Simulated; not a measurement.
# Li5NCl2: a trial structure relaxed

Aim: relax Li5NCl2 from this start, structure listed in a database for this formula (P2/m, No. 10), and see where it ends.

Method: DFT PBE, scalar-relativistic, plane waves, PAW.

## 1. The structure to begin with

Symmetry: P2/m, No. 10, monoclinic system. The conventional cell has a = 6.759 Å, b = 3.659 Å, c = 9.249 Å, α = 90.00°, β = 94.89°, γ = 90.00°. Li (site symmetry m) has 2 N at 2.14 Å and 5 Li at 2.20 to 2.56 Å and 2 Cl at 2.50 to 2.52 Å in its first shell of neighbours. Li (site symmetry m) has 1 N at 2.08 Å and 3 Cl at 2.33 to 2.47 Å and 1 Li at 2.45 Å in its first shell of neighbours. Li (site symmetry m) has 2 N at 2.12 to 2.13 Å and 5 Li at 2.18 to 2.56 Å and 2 Cl at 2.51 Å in its first shell of neighbours. Li (site symmetry m) has 1 N at 2.09 Å and 3 Cl at 2.33 to 2.44 Å in its first shell of neighbours. Li (site symmetry m) has 2 N at 2.12 Å and 5 Li at 2.20 to 2.54 Å and 2 Cl at 2.45 to 2.58 Å in its first shell of neighbours. N (site symmetry m) is surrounded by 8 Li at 2.08 to 2.14 Å. Around Cl (site symmetry m) lie 7 Li at 2.45 to 2.58 Å. Cl (site symmetry 2/m) is surrounded by 4 Li at 2.33 Å. Only part of the 9 independent sites is listed.

Structure file:

```
CELL_PARAMETERS angstrom
6.75901 0.00000 0.00000
0.00000 3.65927 0.00000
-0.78856 0.00000 9.21539
ATOMIC_POSITIONS crystal
Li 0.53087 0.50000 0.72999
Li 0.96085 0.00000 0.74679
Li 0.03915 0.00000 0.25321
Li 0.62792 0.00000 0.43593
Li 0.32479 0.00000 0.10737
Li 0.67521 0.00000 0.89263
Li 0.46913 0.50000 0.27001
Li 0.21385 0.50000 0.40178
Li 0.37208 0.00000 0.56407
Li 0.78616 0.50000 0.59822
N 0.66428 0.00000 0.66654
N 0.33572 0.00000 0.33346
Cl 0.16584 0.50000 0.66097
Cl 0.00000 0.00000 0.00000
Cl 0.50000 0.50000 0.00000
Cl 0.83416 0.50000 0.33903
```

## 2. Quick check of gap, pressure and forces

input.yaml reads:

```yaml
crystal:
  lattice:
    - [6.759009, 0.0, 0.0]
    - [0.0, 3.659273, 0.0]
    - [-0.788558, 0.0, 9.21539]
  atoms:
    - { symbol: Li, position: [0.530867, 0.5, 0.729987] }
    - { symbol: Li, position: [0.960851, 0.0, 0.746786] }
    - { symbol: Li, position: [0.039149, 0.0, 0.253214] }
    - { symbol: Li, position: [0.627921, 0.0, 0.435934] }
    - { symbol: Li, position: [0.324786, 0.0, 0.10737] }
    - { symbol: Li, position: [0.675214, 0.0, 0.89263] }
    - { symbol: Li, position: [0.469133, 0.5, 0.270013] }
    - { symbol: Li, position: [0.213845, 0.5, 0.401782] }
    - { symbol: Li, position: [0.372079, 0.0, 0.564066] }
    - { symbol: Li, position: [0.786155, 0.5, 0.598218] }
    - { symbol: "N", position: [0.664284, 0.0, 0.666542] }
    - { symbol: "N", position: [0.335716, 0.0, 0.333458] }
    - { symbol: Cl, position: [0.16584, 0.5, 0.660974] }
    - { symbol: Cl, position: [0.0, 0.0, 0.0] }
    - { symbol: Cl, position: [0.5, 0.5, 0.0] }
    - { symbol: Cl, position: [0.83416, 0.5, 0.339026] }
basis:
  ecutwfc: 420
kpoints:
  mp_grid: { grid: [4, 6, 2] }
hamiltonian:
  xc: pbe
scf:
  occupations: { method: gaussian, width: 0.1 }
  lower_state_search: "off"
output:
  forces: true
  stress: true
  eigenvalues: true
```

Started as:

```sh
dft run input.yaml --threads 1 --pin off --max-ram 2560MiB --backend cpu --events-out ev --progress --plain --runs-dir out
```

Log (excerpt; [...] marks lines left out):

```text
[...]
SCF converged after 6 iterations
Free energy (F): -7150.245333 eV
[...]
E sigma→0 (E₀):  -7150.245333 eV
Fermi energy:    4.391469 eV
[...]
--- Forces (eV/Å), atoms counted from 1 ---
  atom   1  Li     0.05208946     0.00000000    -0.00950296
  atom   2  Li    -0.09212396     0.00000000    -0.02104752
  atom   3  Li     0.09212396     0.00000000     0.02104752
  atom   4  Li    -0.05052212     0.00000000     0.03479796
  atom   5  Li    -0.00328508     0.00000000     0.07958784
  atom   6  Li     0.00328508     0.00000000    -0.07958784
  atom   7  Li    -0.05208946     0.00000000     0.00950296
  atom   8  Li     0.08328568     0.00000000    -0.06522087
[...]
--- Stress (GPa, compression-positive) ---
       -0.408341       0.000000      -0.107813
        0.000000      -0.276119       0.000000
       -0.107813       0.000000      -0.463922
  P = ⅓ Tr σ = -0.3828 GPa (-3.828 kbar)
--- Band table (eV; the first three rows and the last of 24) ---
[...]
```

Wall time 11 s (1 thread of Oxide Virtual Turin-like (Zen 5), shared host); peak memory 0.58 GiB.

Read-out: pressure -0.4 GPa, largest force 0.11 eV/Å, gap on this mesh 1.99 eV. By this gap the next run takes a mesh of 4×8×4 and a smearing of 0.02 eV.

(Part 1 of 2 ends here.)
